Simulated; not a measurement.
A first try at a projected density of states of YHg2, space group P6/mmm, using the program's Python interface.

At the Python prompt:
```pycon
>>> import dft as az
>>> import numpy as np
>>> yhg2 = (
...     az.Lattice.of([9.0157587, 0.0, 0.0], [-4.50787935, 7.80787607, 0.0], [0.0, 0.0, 6.6819792])
...     .atom("Y", [0.0, 0.0, 0.0])
...     .atom("Hg", [1 / 3, 2 / 3, 0.5])
...     .atom("Hg", [2 / 3, 1 / 3, 0.5])
... )
>>> calculation = (
...     yhg2.calculation()
...     .functional("PBEsol")
...     .basis(550)
...     .kpoints(3)
...     .occupations("Fermi-Dirac", width=0.15)
...     .scf(tolerance=1e-07, max_iterations=95)
...     .density_of_states(projected=True, energy_step=0.1)
... )
>>> outcome = calculation.run()

>>> data = outcome.report
>>> data["published_state_doubts"]
[]
>>> data["mixing_algorithm"], data["preconditioner"], data["eigensolver"]
('MSR1', 'LDOS', 'band_cg')
>>> dos = outcome.density_of_states()
>>> energy = np.asarray(dos.energies_ev) - dos.fermi_ev
>>> curves = {}
>>> for site in outcome.projected_density_of_states().sites:
...     for shell in site.shells:
...         weight = sum(np.sum(curve.g_bin_mean_per_ev, axis=0) for curve in shell.curves)
...         name = f"{site.species} {shell.label}"
...         curves[name] = curves.get(name, 0) + weight
...
>>> print("E-EF   " + " ".join(f"{name:>8s}" for name in curves))
E-EF       Y 4S     Y 5S     Y 4P     Y 4D    Hg 5S    Hg 6S    Hg 5P    Hg 5D
>>> for e in np.arange(-8, 6 + 0.1, 1.0):
...     print(f"{e:5.1f}  " + " ".join(f"{np.interp(e, energy, g):8.3f}" for g in curves.values()))
...
 -8.0     0.000    0.000    0.000    0.000    0.000    0.000    0.000    0.000
 -7.0     0.000    0.000    0.000    0.000    0.000    0.000    0.000    0.000
 -6.0     0.000    0.000    0.000    0.000    0.000    0.000    0.000    0.000
 -5.0     0.000    0.000    0.000    0.000    0.000    0.000    0.000    0.000
 -4.0     0.000    0.014    0.000    0.001    0.000    1.596    0.000    0.000
 -3.0     0.000    0.000    0.000    0.000    0.000    0.000    0.000    0.000
 -2.0     0.000    0.000    0.000    0.000    0.000    0.000    0.000    0.000
 -1.0     0.000    0.000    0.000    0.000    0.000    0.000    0.000    0.000
  0.0     0.000    0.000    0.000    0.000    0.000    0.000    0.000    0.000
  1.0     0.000    0.016    0.000    0.333    0.000    0.001    0.000    0.000
  2.0     0.000    0.000    0.000    0.004    0.000    0.000    0.000    0.000
  3.0     0.000    0.000    0.000    0.000    0.000    0.000    0.000    0.000
  4.0     0.000    0.000    0.000    0.000    0.000    0.000    0.000    0.000
  5.0     0.000    0.000    0.000    0.000    0.000    0.000    0.000    0.000
  6.0     0.000    0.000    0.000    0.000    0.000    0.000    0.000    0.000
```

No error stopped it. What is wrong with the input all the same?

The fault: lengths in bohr are read as angstrom. The change:

```diff
--- before
+++ after
@@
 yhg2 = (
-    az.Lattice.of([9.0157587, 0.0, 0.0], [-4.50787935, 7.80787607, 0.0], [0.0, 0.0, 6.6819792])
+    az.Lattice.of([4.771, 0.0, 0.0], [-2.3855, 4.1318072, 0.0], [0.0, 0.0, 3.536])
     .atom("Y", [0.0, 0.0, 0.0])
@@
     .basis(550)
-    .kpoints(3)
+    .kpoints(5, 5, 6)
     .occupations("Fermi-Dirac", width=0.15)
     .scf(tolerance=1e-07, max_iterations=95)
+    .scf(extra_bands=12)
     .density_of_states(projected=True, energy_step=0.1)
```

At the Python prompt:
```pycon
[earlier lines as before]
>>> yhg2 = (
...     az.Lattice.of([4.771, 0.0, 0.0], [-2.3855, 4.1318072, 0.0], [0.0, 0.0, 3.536])
...     .atom("Y", [0.0, 0.0, 0.0])
...     .atom("Hg", [1 / 3, 2 / 3, 0.5])
...     .atom("Hg", [2 / 3, 1 / 3, 0.5])
... )
>>> calculation = (
...     yhg2.calculation()
...     .functional("PBEsol")
...     .basis(550)
...     .kpoints(5, 5, 6)
...     .occupations("Fermi-Dirac", width=0.15)
...     .scf(tolerance=1e-07, max_iterations=95)
...     .scf(extra_bands=12)
...     .density_of_states(projected=True, energy_step=0.1)
... )
>>> outcome = calculation.run()

>>> data = outcome.report
>>> data["published_state_doubts"]
[]
>>> data["mixing_algorithm"], data["preconditioner"], data["eigensolver"]
('MSR1', 'Kerker', 'band_cg')
>>> dos = outcome.density_of_states()
>>> energy = np.asarray(dos.energies_ev) - dos.fermi_ev
>>> curves = {}
>>> for site in outcome.projected_density_of_states().sites:
...     for shell in site.shells:
...         weight = sum(np.sum(curve.g_bin_mean_per_ev, axis=0) for curve in shell.curves)
...         name = f"{site.species} {shell.label}"
...         curves[name] = curves.get(name, 0) + weight
...
>>> print("E-EF   " + " ".join(f"{name:>8s}" for name in curves))
E-EF       Y 4S     Y 5S     Y 4P     Y 4D    Hg 5S    Hg 6S    Hg 5P    Hg 5D
>>> for e in np.arange(-8, 6 + 0.1, 1.0):
...     print(f"{e:5.1f}  " + " ".join(f"{np.interp(e, energy, g):8.3f}" for g in curves.values()))
...
 -8.0     0.001    0.051    0.009    0.100    0.001    0.056    0.002    6.354
 -7.0     0.001    0.047    0.005    0.145    0.001    0.127    0.004    8.498
 -6.0     0.001    0.102    0.006    0.051    0.001    0.316    0.003    0.926
 -5.0     0.000    0.045    0.005    0.183    0.001    0.495    0.003    0.265
 -4.0     0.000    0.041    0.003    0.189    0.000    0.354    0.003    0.089
 -3.0     0.000    0.061    0.002    0.221    0.000    0.293    0.003    0.055
 -2.0     0.000    0.171    0.002    0.216    0.001    0.125    0.003    0.034
 -1.0     0.000    0.228    0.003    0.993    0.002    0.149    0.007    0.048
  0.0     0.001    0.068    0.003    1.550    0.001    0.051    0.004    0.088
  1.0     0.000    0.031    0.001    0.687    0.001    0.040    0.002    0.035
  2.0     0.001    0.168    0.000    1.638    0.003    0.071    0.002    0.054
  3.0     0.001    0.114    0.002    1.773    0.014    0.616    0.001    0.043
  4.0     0.001    0.040    0.000    0.219    0.002    0.057    0.000    0.006
  5.0     0.002    0.120    0.000    0.655    0.009    0.270    0.001    0.015
  6.0     0.001    0.045    0.000    0.132    0.001    0.057    0.000    0.003
```

Caveats:
- Spin is left out of this run.
- For a metal this k-point mesh is coarse: on a finer one energies can move by several to tens of meV an atom and pressures by half a GPa or more, differences at one mesh by less.
- Spin-orbit coupling, which matters for elements this heavy, is left out.
- The starting cell is as deposited in a crystallographic database; the results hold for this polymorph, which needn't be the stable one.
- Curves are summed over the cell's atoms. Only shells that the potentials hold have channels, so projections don't add up to the total, least of all where a shell is missing (p of most metals); heights and places of peaks move with the mesh.
- The density of states is complete only as far up as bands were computed.
- The whole script took 3.3 s on 1 thread of Arm Neoverse V2, with other jobs on the host, peak memory 0.44 GiB.

(Lines on the test bed's own set-up are left out of the output.)
